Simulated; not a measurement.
# MnH2O2 (P-3m1): energies of magnetic orders, part 2 of 4

Aim: at the geometry relaxed with parallel moments, start MnH2O2 (P-3m1) in several magnetic orders and compare their energies.

DFT PBE, scalar-relativistic, plane waves, PAW. The steps go on from the part before. The runs add the D3(BJ) dispersion term to the functional named.

### 4 Ferromagnetic, larger cell

The input, input.yaml:

```yaml
crystal:
  lattice:
    - [-3.3307162636, 0.0, 0.0]
    - [0.0, 0.0, -4.5786482144]
    - [0.0, -5.7689697941, 0.0]
  atoms:
    - { symbol: Mn, position: [0.0, 0.0, 0.0], spin: 5.0 }
    - { symbol: H, position: [0.0, -0.445667671, -0.3333333333] }
    - { symbol: H, position: [-0.5, -0.554332329, -0.1666666667] }
    - { symbol: O, position: [0.0, -0.2330164068, -0.3333333333] }
    - { symbol: O, position: [-0.5, -0.7669835932, -0.1666666667] }
    - { symbol: Mn, position: [0.5, 0.0, 0.5], spin: 5.0 }
    - { symbol: H, position: [0.5, -0.445667671, 0.1666666667] }
    - { symbol: H, position: [0.0, -0.554332329, 0.3333333333] }
    - { symbol: O, position: [0.5, -0.2330164068, 0.1666666667] }
    - { symbol: O, position: [0.0, -0.7669835932, 0.3333333333] }
basis:
  ecutwfc: 420
  ecutrho_ratio: 4
kpoints:
  mp_grid: { grid: [8, 6, 4] }
hamiltonian:
  xc: pbe
  dispersion: d3bj
scf:
  occupations: { method: gaussian, width: 0.05 }
  lower_state_search: "off"
output:
  forces: true
  stress: true
  eigenvalues: true
  populations: true
magnetization:
  spin_polarized: true
```

Launch:

```bash
$ dft run input.yaml --threads 2 --pin off --max-ram 5120MiB --backend cpu --events-out ev --progress --plain --runs-dir out
```

The log of the run:

```text
Warning: RAYON_NUM_THREADS=2 ignored (pool sized by the plan → 2); use --threads N
[... 10 set-up lines as earlier in the session ...]
Crystal: 10 atoms, lattice volume = 87.978 Å³
Basis set: ecut = 420 eV, 1747 PW (Γ), exchange–correlation on 48×64×80 points (8 copies of the dense FFT grid, shifted against one another)
Bands: 44, of which v1, the nominal top of the filled ones, is band 29 counted from 1 (28 counted from 0)
Symmetry: 8 space group operations
[... 1 set-up line as earlier in the session ...]
Magnetic group: BNS 164.85 (UNI 1315), of the structure as read, at distance tolerance 4.4e-5 Å
k-points: 70 of 192
[... 8 set-up lines as earlier in the session ...]
Starting moments: Σ|m| = 10 μB on 2 of 10 sites
[... 2 set-up lines as earlier in the session ...]
SCF iter   1: F=—  HF=-10150.073715 eV  |F-HF|=—  |Δ(HF+E_count)|=         —  Δρ=3.95e-1 (↑1.25e-1 ↓3.95e-1)  dr2=2.42e2  dr2_m=1.92e1  M=3.448 μB ∫|m|=3.589 μB  β_m=0.30  ethr=3.10e-3  ⟨swp⟩=5.6  Hψ=22734  notcnv=0  defer=16
preconditioner: auto → Kerker (q_TF=auto, 2.545 Å⁻¹)  [metal: Δε(μ)=0.001 eV  Ē_g=13.639 eV  σ=0.050 eV  W_gap=0.02  n_scr=20 (ndim 8)  ℏωp=25.7 eV  f_vac=0.000  D(μ)=9.10/eV (n_scr^D=120)]
spin=Collinear: Kerker preconditioning applied to the charge; magnetization (m = ρ↑ − ρ↓) channel mixes plain (no charge-response kernel on spin).
SCF iter   2: F=—  HF=-10138.001248 eV  |F-HF|=—  |Δ(HF+E_count)|=    1.21e1  Δρ=8.00e-2 (↑8.00e-2 ↓6.87e-2)  dr2=1.62e1  dr2_m=9.22e-2  M=10.000 μB ∫|m|=10.000 μB  β_m=0.30  ethr=3.10e-3  ⟨swp⟩=4.0  Hψ=15082  notcnv=0  defer=1046
preconditioner: auto → Resta (q_TF=auto, 2.545 Å⁻¹)  ε∞=4.1  [insulator: Δε(μ)=1.075 eV  Ē_g=14.667 eV  σ=0.050 eV  W_gap=1.00  n_scr=20 (ndim 8)  ℏωp=25.7 eV  f_vac=0.000  D(μ)=0.00/eV (n_scr^D=0)  ε∞_Penn≈4.1]
spin=Collinear: Resta preconditioning applied to the charge; magnetization (m = ρ↑ − ρ↓) channel mixes plain (no charge-response kernel on spin).
SCF iter   3: F=—  HF=-10134.332823 eV  |F-HF|=—  |Δ(HF+E_count)|=    3.67e0  Δρ=4.14e-2 (↑4.14e-2 ↓3.57e-2)  dr2=4.92e0  dr2_m=6.16e-2  M=10.000 μB ∫|m|=10.000 μB  β_m=0.30  ethr=3.10e-3  ⟨swp⟩=2.9  Hψ=12271  notcnv=0  defer=899
Mixer restart at iter 3: flushing history
spin-set hold released at iteration 3 (the charge has settled, or the pull on large starting moments outlasts its swing): the magnetisation degrees of freedom join the quasi-Newton model from the next iteration; the mixer history was flushed
SCF iter   4: F=—  HF=-10133.441992 eV  |F-HF|=—  |Δ(HF+E_count)|=   8.91e-1  Δρ=2.24e-2 (↑2.24e-2 ↓2.08e-2)  dr2=1.64e0  dr2_m=4.74e-2  M=10.000 μB ∫|m|=10.000 μB  β_m=0.44  ethr=3.10e-3  ⟨swp⟩=2.5  Hψ=11236  notcnv=0  defer=909
SCF iter   5: F=—  HF=-10133.254743 eV  |F-HF|=—  |Δ(HF+E_count)|=   1.87e-1  Δρ=1.05e-2 (↑9.60e-3 ↓1.05e-2)  dr2=3.27e-1  dr2_m=6.28e-3  M=10.000 μB ∫|m|=10.000 μB  β_m=0.62  ethr=2.84e-3  ⟨swp⟩=2.5  Hψ=8700  notcnv=0  defer=907
SCF iter   6: F=—  HF=-10133.283123 eV  |F-HF|=—  |Δ(HF+E_count)|=   2.84e-2  Δρ=2.03e-3 (↑2.03e-3 ↓1.80e-3)  dr2=1.00e-2  dr2_m=2.49e-4  M=10.000 μB ∫|m|=10.000 μB  β_m=0.79  ethr=5.63e-4  ⟨swp⟩=2.9  Hψ=9789  notcnv=0  defer=892
SCF iter   7: F=—  HF=-10133.289752 eV  |F-HF|=—  |Δ(HF+E_count)|=   6.63e-3  Δρ=9.11e-4 (↑9.11e-4 ↓6.07e-4)  dr2=1.22e-3  dr2_m=4.96e-5  M=10.000 μB ∫|m|=10.000 μB  β_m=0.74  ethr=1.72e-5  ⟨swp⟩=2.2  Hψ=10065  notcnv=0  defer=882
SCF iter   8: F=—  HF=-10133.290417 eV  |F-HF|=—  |Δ(HF+E_count)|=   6.66e-4  Δρ=4.15e-4 (↑4.15e-4 ↓2.61e-4)  dr2=3.29e-4  dr2_m=1.42e-5  M=10.000 μB ∫|m|=10.000 μB  β_m=0.87  ethr=2.11e-6  ⟨swp⟩=2.0  Hψ=10113  notcnv=0  defer=882
SCF iter   9: F=—  HF=-10133.290854 eV  |F-HF|=—  |Δ(HF+E_count)|=   4.37e-4  Δρ=9.28e-5 (↑9.28e-5 ↓7.45e-5)  dr2=1.97e-5  dr2_m=6.88e-7  M=10.000 μB ∫|m|=10.000 μB  β_m=0.91  ethr=5.68e-7  ⟨swp⟩=2.1  Hψ=8224  notcnv=0  defer=882
SCF iter  10: F=—  HF=-10133.290797 eV  |F-HF|=—  |Δ(HF+E_count)|=   5.69e-5  Δρ=2.89e-5 (↑2.89e-5 ↓1.70e-5)  dr2=1.65e-6  dr2_m=6.29e-8  M=10.000 μB ∫|m|=10.000 μB  β_m=0.96  ethr=3.39e-8  ⟨swp⟩=2.1  Hψ=8861  notcnv=0  defer=882
iter 11 met the thresholds in force, and the SCF goes on: an eigenvalue changes by 0.07 meV, over its tolerance of 0.05 meV (output.eigenvalues, Limitations)
SCF iter  11: F=-10133.290800 eV  HF=-10133.290800 eV  |F-HF|=1.86e-7  |Δ(HF+E_count)|=   3.09e-6  Δρ=4.63e-6 (↑4.63e-6 ↓4.53e-6)  dr2=9.72e-8  dr2_m=4.99e-10  M=10.000 μB ∫|m|=10.000 μB  β_m=0.98  ethr=1.72e-10  ⟨swp⟩=10.2  Hψ=37240  notcnv=0
iter 12 met the thresholds in force, and the SCF goes on: an eigenvalue changes by 0.07 meV, over its tolerance of 0.06 meV (output.eigenvalues, Limitations)
SCF iter  12: F=-10133.290800 eV  HF=-10133.290800 eV  |F-HF|=1.35e-9  |Δ(HF+E_count)|=   2.19e-7  Δρ=1.22e-6 (↑1.22e-6 ↓8.87e-7)  dr2=3.36e-9  dr2_m=1.36e-10  M=10.000 μB ∫|m|=10.000 μB  β_m=1.00  ethr=1.68e-10  ⟨swp⟩=3.4  Hψ=21724  notcnv=0
Mixer restart at iter 12: flushing history
SCF iter  13: F=-10133.290800 eV  HF=-10133.290800 eV  |F-HF|=5.43e-9  |Δ(HF+E_count)|=   4.34e-9  Δρ=1.58e-6 (↑1.58e-6 ↓8.41e-7)  dr2=5.39e-9  dr2_m=1.72e-10  M=10.000 μB ∫|m|=10.000 μB  ethr=5.79e-12  ⟨swp⟩=2.1  Hψ=18175  notcnv=0
SCF 1 converged in 13 iterations: F = -10133.290800 eV  dr2 = 5.39e-9
SCF converged after 13 iterations
an eigenvalue changed by more than its tolerance at an iteration that met the thresholds in force, so the SCF went on 2 times, its first undamped step at iteration 12: the last check found none over its tolerance
Magnetization: 10.0000 μB (34.0000 up, 24.0000 down)
Absolute magnetization: 10.0000 μB (∫|ρ↑−ρ↓|, with the PAW one-centre terms)
Spin contamination: 0.0086 ħ² per cell (⟨S²⟩ above its minimum at these occupations)
Per-site moments (μB) at R_I (Å): [(4.199915597738377, 0.9071405115448111), (0.0043795070772058246, 0.40163282408668355), (0.004379507077205826, 0.40163282408668355), (0.04600750108250612, 0.40163282408668355), (0.04600750108250606, 0.40163282408668355), (4.19991559773838, 0.9071405115448113), (0.004379507077205861, 0.40163282408668355), (0.004379507077205829, 0.40163282408668355), (0.04600750108250608, 0.40163282408668355), (0.04600750108250609, 0.40163282408668355)]
Free energy (F): -10133.290800 eV
Harris-Foulkes:  -10133.290800 eV  (|F-HF|=5.43e-9)
Internal energy: -10133.290800 eV  (E = F + TS)
E sigma→0 (E₀):  -10133.290800 eV
Fermi energy:    7.983592 eV
--- Per-component energies (eV) ---
  E_band       = -757.892056
  E_kinetic    = 1354.623313
  E_local      = -6763.627314  (includes V_loc(G=0)·N_el)
  E_nonlocal   = 711.048570
  E_hartree    = 2707.135738
  E_xc         = -550.619853
  E_vxc        = -703.417913  (∫ρ·V_xc dr)
  E_paw        = -3253.502556  (= ΣΔE_a)
  E_vpaw       = -770.800780  (= ΣTr[D̂ρ^β])
  E_aug_tail   = 0.004791  (compensation charges beyond the density's cutoff)
  E_ewald      = -4336.995784
  E_disp       = -1.357706  (pairwise vdW)
  E_smearing   = -0.000000  (= −TS)
  E_closure    = -0.000000  (closes the sum)
  Σ components = -10133.290800   (vs F -10133.290800, Δ=0.00e0)
--- Forces (eV/Å), atoms counted from 1 ---
  atom   1  Mn     0.00000000     0.00000000     0.00000000
  atom   2  H     -0.00000000     0.00005353    -0.00197346
  atom   3  H      0.00000000    -0.00005353     0.00197346
  atom   4  O      0.00000000     0.00006036     0.00166800
  atom   5  O     -0.00000000    -0.00006036    -0.00166800
  atom   6  Mn    -0.00000000    -0.00000000     0.00000000
  atom   7  H     -0.00000000     0.00005353    -0.00197346
  atom   8  H      0.00000000    -0.00005353     0.00197346
  atom   9  O      0.00000000     0.00006036     0.00166800
  atom  10  O     -0.00000000    -0.00006036    -0.00166800
  max |Σ_I F_I| component: 1.04e-17 eV/Å
--- Stress (GPa, compression-positive) ---
        0.021055       0.000000       0.000000
        0.000000       0.020823       0.001210
        0.000000       0.001210       0.011585
  P = ⅓ Tr σ = 0.0178 GPa (0.178 kbar)
--- Band table (eV; the first three rows and the last of 140) ---
  k-point 0 ↑: bands = ["-73.4913", "-73.4895", "-42.2995", "-42.2958", "-42.2554", "-42.2361", "-42.2299", "-42.2299", "-13.5502", "-12.8697", "-12.6074", "-12.3408", "-2.1014", "-0.6264", "-0.2432", "1.0978", "1.1907", "2.2185", "2.2185", "2.6461", "2.7954", "3.0779", "4.2944", "4.2944", "5.1304", "5.4151", "5.4151", "5.4996", "5.7711", "5.8050", "6.7386", "7.5199", "7.5199", "7.6055", "8.2742", "12.1120", "12.4842", "14.0191", "14.7825", "16.7295", "17.1636", "17.8707", "18.7922", "20.0734"]
[... 3 lines left out ...]
--- Löwdin populations: 10 sites ---
  site symbol       q [e]    m [muB]
     0     Mn     13.7271     4.6833
     1      H      0.6440     0.0091
     2      H      0.6440     0.0091
     3      O      6.8958     0.1366
     4      O      6.8958     0.1366
     5     Mn     13.7271     4.6833
     6      H      0.6440     0.0091
     7      H      0.6440     0.0091
     8      O      6.8958     0.1366
     9      O      6.8958     0.1366
  spilling = 0.006663 (of n_electrons = 58.000000)
```

Wall time 57 s (2 threads of Arm Neoverse N1, shared host); peak memory 0.62 GiB.

This gives: volume 8.798 Å³/atom, pressure 0.02 GPa, gap on the mesh 0.58 eV, moments in the atoms' spheres Mn 4.20 μB.

### 5 Antiferromagnetic, propagation vector (0, 1/2, 0)

Changes to input.yaml since step 4:

```diff
@@ -11,3 +11,3 @@
     - { symbol: O, position: [-0.5, -0.7669835932, -0.1666666667] }
-    - { symbol: Mn, position: [0.5, 0.0, 0.5], spin: 5.0 }
+    - { symbol: Mn, position: [0.5, 0.0, 0.5], spin: -5.0 }
     - { symbol: H, position: [0.5, -0.445667671, 0.1666666667] }
```

Launch:

```bash
$ dft run input.yaml --threads 2 --pin off --max-ram 5120MiB --backend cpu --events-out ev --progress --plain --runs-dir out
```

The log of the run:

```text
Warning: RAYON_NUM_THREADS=2 ignored (pool sized by the plan → 2); use --threads N
[... 10 set-up lines as earlier in the session ...]
Crystal: 10 atoms, lattice volume = 87.978 Å³
Basis set: ecut = 420 eV, 1747 PW (Γ), exchange–correlation on 48×64×80 points (8 copies of the dense FFT grid, shifted against one another)
Bands: 44, of which v1, the nominal top of the filled ones, is band 29 counted from 1 (28 counted from 0)
Symmetry: 4 space group operations
Space group: P2/m (ITA 10), of the structure as read, at distance tolerance 4.4e-5 Å
Magnetic group: BNS 10.49 (UNI 56), of the structure as read, at distance tolerance 4.4e-5 Å
k-points: 70 of 192
[... 8 set-up lines as earlier in the session ...]
Starting moments: Σ|m| = 10 μB on 2 of 10 sites
Starting magnetic order: antiferromagnet; a translation exchanges its spin sublattices: spin-degenerate at every k-point
[... 2 set-up lines as earlier in the session ...]
SCF iter   1: F=—  HF=-10150.044466 eV  |F-HF|=—  |Δ(HF+E_count)|=         —  Δρ=3.00e-1 (↑3.00e-1 ↓3.00e-1)  dr2=2.51e2  dr2_m=2.05e1  M=0.000 μB ∫|m|=3.836 μB  β_m=0.30  ethr=3.10e-3  ⟨swp⟩=5.8  Hψ=11941  notcnv=0  defer=24
preconditioner: auto → Kerker (q_TF=auto, 2.545 Å⁻¹)  [metal: Δε(μ)=0.002 eV  Ē_g=13.624 eV  σ=0.050 eV  W_gap=0.02  n_scr=20 (ndim 8)  ℏωp=25.7 eV  f_vac=0.000  D(μ)=8.34/eV (n_scr^D=104)]
spin=Collinear: Kerker preconditioning applied to the charge; magnetization (m = ρ↑ − ρ↓) channel mixes plain (no charge-response kernel on spin).
SCF iter   2: F=—  HF=-10138.286985 eV  |F-HF|=—  |Δ(HF+E_count)|=    1.18e1  Δρ=7.67e-2 (↑7.67e-2 ↓7.67e-2)  dr2=1.70e1  dr2_m=6.88e-2  M=0.000 μB ∫|m|=9.629 μB  β_m=0.30  ethr=3.10e-3  ⟨swp⟩=4.0  Hψ=7543  notcnv=0  defer=522
preconditioner: auto → Resta (q_TF=auto, 2.545 Å⁻¹)  ε∞=4.0  [insulator: Δε(μ)=1.334 eV  Ē_g=14.697 eV  σ=0.050 eV  W_gap=1.00  n_scr=20 (ndim 8)  ℏωp=25.7 eV  f_vac=0.000  D(μ)=0.00/eV (n_scr^D=0)  ε∞_Penn≈4.0]
spin=Collinear: Resta preconditioning applied to the charge; magnetization (m = ρ↑ − ρ↓) channel mixes plain (no charge-response kernel on spin).
SCF iter   3: F=—  HF=-10134.431680 eV  |F-HF|=—  |Δ(HF+E_count)|=    3.86e0  Δρ=3.92e-2 (↑3.92e-2 ↓3.92e-2)  dr2=5.07e0  dr2_m=3.41e-2  M=0.000 μB ∫|m|=9.579 μB  β_m=0.30  ethr=3.10e-3  ⟨swp⟩=3.0  Hψ=5931  notcnv=0  defer=604
Mixer restart at iter 3: flushing history
spin-set hold released at iteration 3 (the charge has settled, or the pull on large starting moments outlasts its swing): the magnetisation degrees of freedom join the quasi-Newton model from the next iteration; the mixer history was flushed
SCF iter   4: F=—  HF=-10133.493642 eV  |F-HF|=—  |Δ(HF+E_count)|=   9.38e-1  Δρ=2.11e-2 (↑2.11e-2 ↓2.11e-2)  dr2=1.64e0  dr2_m=2.57e-2  M=0.000 μB ∫|m|=9.538 μB  β_m=0.44  ethr=3.10e-3  ⟨swp⟩=2.8  Hψ=5578  notcnv=0  defer=617
SCF iter   5: F=—  HF=-10133.309154 eV  |F-HF|=—  |Δ(HF+E_count)|=   1.84e-1  Δρ=1.01e-2 (↑1.01e-2 ↓1.01e-2)  dr2=3.36e-1  dr2_m=3.65e-3  M=0.000 μB ∫|m|=9.538 μB  β_m=0.63  ethr=2.83e-3  ⟨swp⟩=2.4  Hψ=4138  notcnv=0  defer=617
SCF iter   6: F=—  HF=-10133.339541 eV  |F-HF|=—  |Δ(HF+E_count)|=   3.04e-2  Δρ=1.84e-3 (↑1.84e-3 ↓1.84e-3)  dr2=9.79e-3  dr2_m=1.48e-4  M=0.000 μB ∫|m|=9.554 μB  β_m=0.79  ethr=5.79e-4  ⟨swp⟩=3.0  Hψ=4380  notcnv=0  defer=617
SCF iter   7: F=—  HF=-10133.345822 eV  |F-HF|=—  |Δ(HF+E_count)|=   6.28e-3  Δρ=8.13e-4 (↑8.13e-4 ↓8.13e-4)  dr2=1.34e-3  dr2_m=5.81e-5  M=0.000 μB ∫|m|=9.553 μB  β_m=0.73  ethr=1.69e-5  ⟨swp⟩=2.2  Hψ=5562  notcnv=0  defer=597
SCF iter   8: F=—  HF=-10133.346489 eV  |F-HF|=—  |Δ(HF+E_count)|=   6.67e-4  Δρ=3.61e-4 (↑3.61e-4 ↓3.61e-4)  dr2=3.56e-4  dr2_m=1.13e-5  M=0.000 μB ∫|m|=9.554 μB  β_m=0.87  ethr=2.31e-6  ⟨swp⟩=2.0  Hψ=4910  notcnv=0  defer=597
SCF iter   9: F=—  HF=-10133.346959 eV  |F-HF|=—  |Δ(HF+E_count)|=   4.70e-4  Δρ=8.28e-5 (↑8.28e-5 ↓8.28e-5)  dr2=2.17e-5  dr2_m=7.38e-7  M=0.000 μB ∫|m|=9.554 μB  β_m=0.93  ethr=6.13e-7  ⟨swp⟩=2.1  Hψ=3879  notcnv=0  defer=597
SCF iter  10: F=—  HF=-10133.346903 eV  |F-HF|=—  |Δ(HF+E_count)|=   5.62e-5  Δρ=2.45e-5 (↑2.45e-5 ↓2.45e-5)  dr2=1.75e-6  dr2_m=6.32e-8  M=0.000 μB ∫|m|=9.554 μB  β_m=0.97  ethr=3.75e-8  ⟨swp⟩=2.5  Hψ=4132  notcnv=0  defer=597
iter 11 met the thresholds in force, and the SCF goes on: an eigenvalue changes by 0.08 meV, over its tolerance of 0.05 meV (output.eigenvalues, Limitations)
SCF iter  11: F=-10133.346906 eV  HF=-10133.346905 eV  |F-HF|=1.73e-7  |Δ(HF+E_count)|=   2.75e-6  Δρ=4.63e-6 (↑4.63e-6 ↓4.63e-6)  dr2=9.42e-8  dr2_m=3.08e-10  M=0.000 μB ∫|m|=9.554 μB  β_m=0.98  ethr=1.72e-10  ⟨swp⟩=10.9  Hψ=19590  notcnv=0
iter 12 met the thresholds in force, and the SCF goes on: an eigenvalue changes by 0.10 meV, over its tolerance of 0.06 meV (output.eigenvalues, Limitations)
SCF iter  12: F=-10133.346906 eV  HF=-10133.346906 eV  |F-HF|=9.09e-10  |Δ(HF+E_count)|=   2.03e-7  Δρ=1.32e-6 (↑1.32e-6 ↓1.32e-6)  dr2=3.97e-9  dr2_m=2.38e-10  M=0.000 μB ∫|m|=9.554 μB  β_m=1.00  ethr=1.62e-10  ⟨swp⟩=3.7  Hψ=11026  notcnv=0
Mixer restart at iter 12: flushing history
SCF iter  13: F=-10133.346906 eV  HF=-10133.346906 eV  |F-HF|=1.02e-8  |Δ(HF+E_count)|=   5.82e-9  Δρ=1.89e-6 (↑1.89e-6 ↓1.89e-6)  dr2=9.69e-9  dr2_m=4.08e-10  M=0.000 μB ∫|m|=9.554 μB  ethr=6.85e-12  ⟨swp⟩=2.1  Hψ=9054  notcnv=0
SCF 1 converged in 13 iterations: F = -10133.346906 eV  dr2 = 9.69e-9
SCF converged after 13 iterations
an eigenvalue changed by more than its tolerance at an iteration that met the thresholds in force, so the SCF went on 2 times, its first undamped step at iteration 12: the last check found none over its tolerance
Magnetization: 0.0000 μB (29.0000 up, 29.0000 down)
Absolute magnetization: 9.5554 μB (∫|ρ↑−ρ↓|, with the PAW one-centre terms)
Spin contamination: 4.9547 ħ² per cell (⟨S²⟩ above its minimum at these occupations)
Per-site moments (μB) at R_I (Å): [(4.175897806486104, 0.9071405115448111), (-0.0011743480776066505, 0.40163282408668355), (0.0011743480776065976, 0.40163282408668355), (-0.013209551956035188, 0.40163282408668355), (0.013209551956035194, 0.40163282408668355), (-4.175897806486107, 0.9071405115448113), (0.0011743480776065989, 0.40163282408668355), (-0.0011743480776066025, 0.40163282408668355), (0.013209551956035173, 0.40163282408668355), (-0.013209551956035206, 0.40163282408668355)]
Free energy (F): -10133.346906 eV
Harris-Foulkes:  -10133.346906 eV  (|F-HF|=1.02e-8)
Internal energy: -10133.346906 eV  (E = F + TS)
E sigma→0 (E₀):  -10133.346906 eV
Fermi energy:    8.011931 eV
--- Per-component energies (eV) ---
  E_band       = -758.602796
  E_kinetic    = 1354.459771
  E_local      = -6762.627866  (includes V_loc(G=0)·N_el)
  E_nonlocal   = 710.636704
  E_hartree    = 2706.374511
  E_xc         = -550.597804
  E_vxc        = -703.378472  (∫ρ·V_xc dr)
  E_paw        = -3253.243514  (= ΣΔE_a)
  E_vpaw       = -770.454661  (= ΣTr[D̂ρ^β])
  E_aug_tail   = 0.004783  (compensation charges beyond the density's cutoff)
  E_ewald      = -4336.995784
  E_disp       = -1.357706  (pairwise vdW)
  E_smearing   = -0.000000  (= −TS)
  E_closure    = 0.000000  (closes the sum)
  Σ components = -10133.346906   (vs F -10133.346906, Δ=0.00e0)
--- Forces (eV/Å), atoms counted from 1 ---
  atom   1  Mn     0.00000000     0.00000000     0.00000000
  atom   2  H     -0.00000000     0.00663567     0.00759829
  atom   3  H      0.00000000    -0.00663567    -0.00759829
  atom   4  O      0.00000000     0.00525862    -0.01447666
  atom   5  O     -0.00000000    -0.00525862     0.01447666
  atom   6  Mn     0.00000000     0.00000000     0.00000000
  atom   7  H     -0.00000000     0.00663567     0.00759829
  atom   8  H      0.00000000    -0.00663567    -0.00759829
  atom   9  O      0.00000000     0.00525862    -0.01447666
  atom  10  O     -0.00000000    -0.00525862     0.01447666
  max |Σ_I F_I| component: 1.73e-18 eV/Å
--- Stress (GPa, compression-positive) ---
       -0.558231       0.000000       0.000000
        0.000000      -0.841440       0.129971
        0.000000       0.129971      -0.027583
  P = ⅓ Tr σ = -0.4758 GPa (-4.758 kbar)
--- Band table (eV; the first three rows and the last of 140) ---
  k-point 0 ↑: bands = ["-73.4984", "-68.5419", "-42.3058", "-42.2512", "-42.2376", "-37.4664", "-37.3805", "-37.3737", "-13.4662", "-12.7937", "-12.5263", "-12.2622", "-1.9555", "-0.5439", "-0.0801", "1.2487", "1.3598", "2.4886", "2.6511", "2.7838", "3.1935", "3.3885", "4.3931", "4.3949", "5.2838", "5.6716", "5.7253", "7.1189", "7.4544", "8.5133", "9.3573", "9.9285", "10.0744", "10.9730", "11.1399", "12.3745", "12.6787", "14.4104", "15.2838", "17.0379", "17.9946", "18.3895", "19.1279", "20.3166"]
  k-point 1 ↑: bands = ["-73.4984", "-68.5419", "-42.3058", "-42.2512", "-42.2376", "-37.4664", "-37.3805", "-37.3737", "-13.3910", "-12.9438", "-12.4390", "-12.2804", "-1.8165", "-0.9123", "0.2410", "1.0821", "1.6682", "2.4941", "2.6161", "2.8443", "3.1342", "3.5417", "3.7791", "4.2436", "5.2920", "5.7190", "5.7622", "7.1030", "7.4821", "9.0858", "9.4071", "9.9118", "10.0537", "10.8687", "11.1319", "12.0429", "13.0109", "14.8326", "15.3653", "16.8599", "17.6031", "18.6601", "18.8923", "19.6454"]
  k-point 2 ↑: bands = ["-73.4984", "-68.5419", "-42.3058", "-42.2512", "-42.2376", "-37.4664", "-37.3805", "-37.3737", "-13.2085", "-13.1740", "-12.3494", "-12.3282", "-1.4961", "-1.3606", "0.6169", "0.7658", "2.2743", "2.4997", "2.5589", "2.7881", "3.0746", "3.0999", "3.7488", "4.0181", "5.2999", "5.7437", "5.7934", "7.0779", "7.5105", "9.2607", "9.8488", "10.0327", "10.3913", "10.4930", "11.1240", "11.3105", "14.1685", "14.1839", "16.1056", "16.8784", "17.2340", "17.5608", "18.9255", "19.5834"]
  k-point 69 ↓: bands = ["-73.4975", "-68.5407", "-42.3040", "-42.2551", "-42.2495", "-37.4639", "-37.3974", "-37.3778", "-12.7772", "-12.7318", "-12.5710", "-12.5197", "-0.9007", "-0.8866", "-0.6546", "-0.5933", "2.2460", "2.3216", "2.7934", "2.8809", "3.0033", "3.1148", "3.6159", "3.6478", "5.4206", "5.6860", "5.7816", "6.9187", "7.2412", "9.7616", "9.7751", "10.2234", "10.8016", "11.0272", "13.1926", "13.3215", "13.3291", "13.6831", "15.6492", "15.6856", "15.8962", "17.0631", "17.1273", "17.2097"]
--- Löwdin populations: 10 sites ---
  site symbol       q [e]    m [muB]
     0     Mn     13.7324     4.6509
     1      H      0.6438     0.0019
     2      H      0.6438    -0.0019
     3      O      6.8935    -0.0409
     4      O      6.8935     0.0409
     5     Mn     13.7324    -4.6509
     6      H      0.6438    -0.0019
     7      H      0.6438     0.0019
     8      O      6.8935     0.0409
     9      O      6.8935    -0.0409
  spilling = 0.006653 (of n_electrons = 58.000000)
```

It took 34 s on 2 threads of Arm Neoverse N1, shared host; peak memory 0.6 GiB.

Read off: volume 8.798 Å³/atom, pressure -0.48 GPa, gap on the mesh 1.00 eV, moments in the atoms' spheres Mn 4.18, -4.18 μB.

In this order, neighbours among magnetic atoms: 2 of 6 parallel, 2 of 2 parallel (shell by shell, nearest first).

[end of part 2 of 4]
